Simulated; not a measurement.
A run of the program is set up as follows.

Contents of input.yaml:

```yaml
crystal:
  lattice:
    - [-1.882, 1.882, 4.601]
    - [1.882, -1.882, 4.601]
    - [1.882, 1.882, -4.601]
  atoms:
    - { symbol: Ni, position: [0.25, 0.75, 0.5], spin: 0.25 }
    - { symbol: Ni, position: [0.75, 0.25, 0.5], spin: 0.25 }
    - { symbol: P, position: [0.6172, 0.6172, 0.0] }
    - { symbol: P, position: [0.3828, 0.3828, 0.0] }
    - { symbol: Li, position: [0.0, 0.0, 0.0] }
hamiltonian:
  xc: pbe
  pseudopotentials: { kind: paw }
magnetization:
  spin_polarized: true
  initial_magnetization: 0.5
  spin_locking: { lock_magnetization: hard }
kpoints:
  mp_grid: { grid: [8, 8, 8] }
scf:
  occupations: { method: fermi_dirac, width: 0.05 }
  lower_state_search: "off"
output:
  forces: true
  stress: true
  eigenvalues: true
```

Potentials or basis: built-in PAW.

Launch:

```bash
$ dft run input.yaml --threads 2 --pin off --max-ram 5632MiB --backend cpu --events-out ev --progress --plain --runs-dir out
```

(1) What does it give for the largest force?

(2) Estimate the pressure.

Results:

(1) 0.167 eV/Å.

(2) 0.3 GPa.

Caveat: the total moment is fixed, so each spin has its own Fermi level; the thresholds are loose for stress.

Cost: the PBE single point behind this (5 atoms in its input) took 9.5 s of wall time on 2 threads of Arm Neoverse V1, with a peak memory of 0.47 GiB. The host was shared, so the time is rough. The program was a development build.
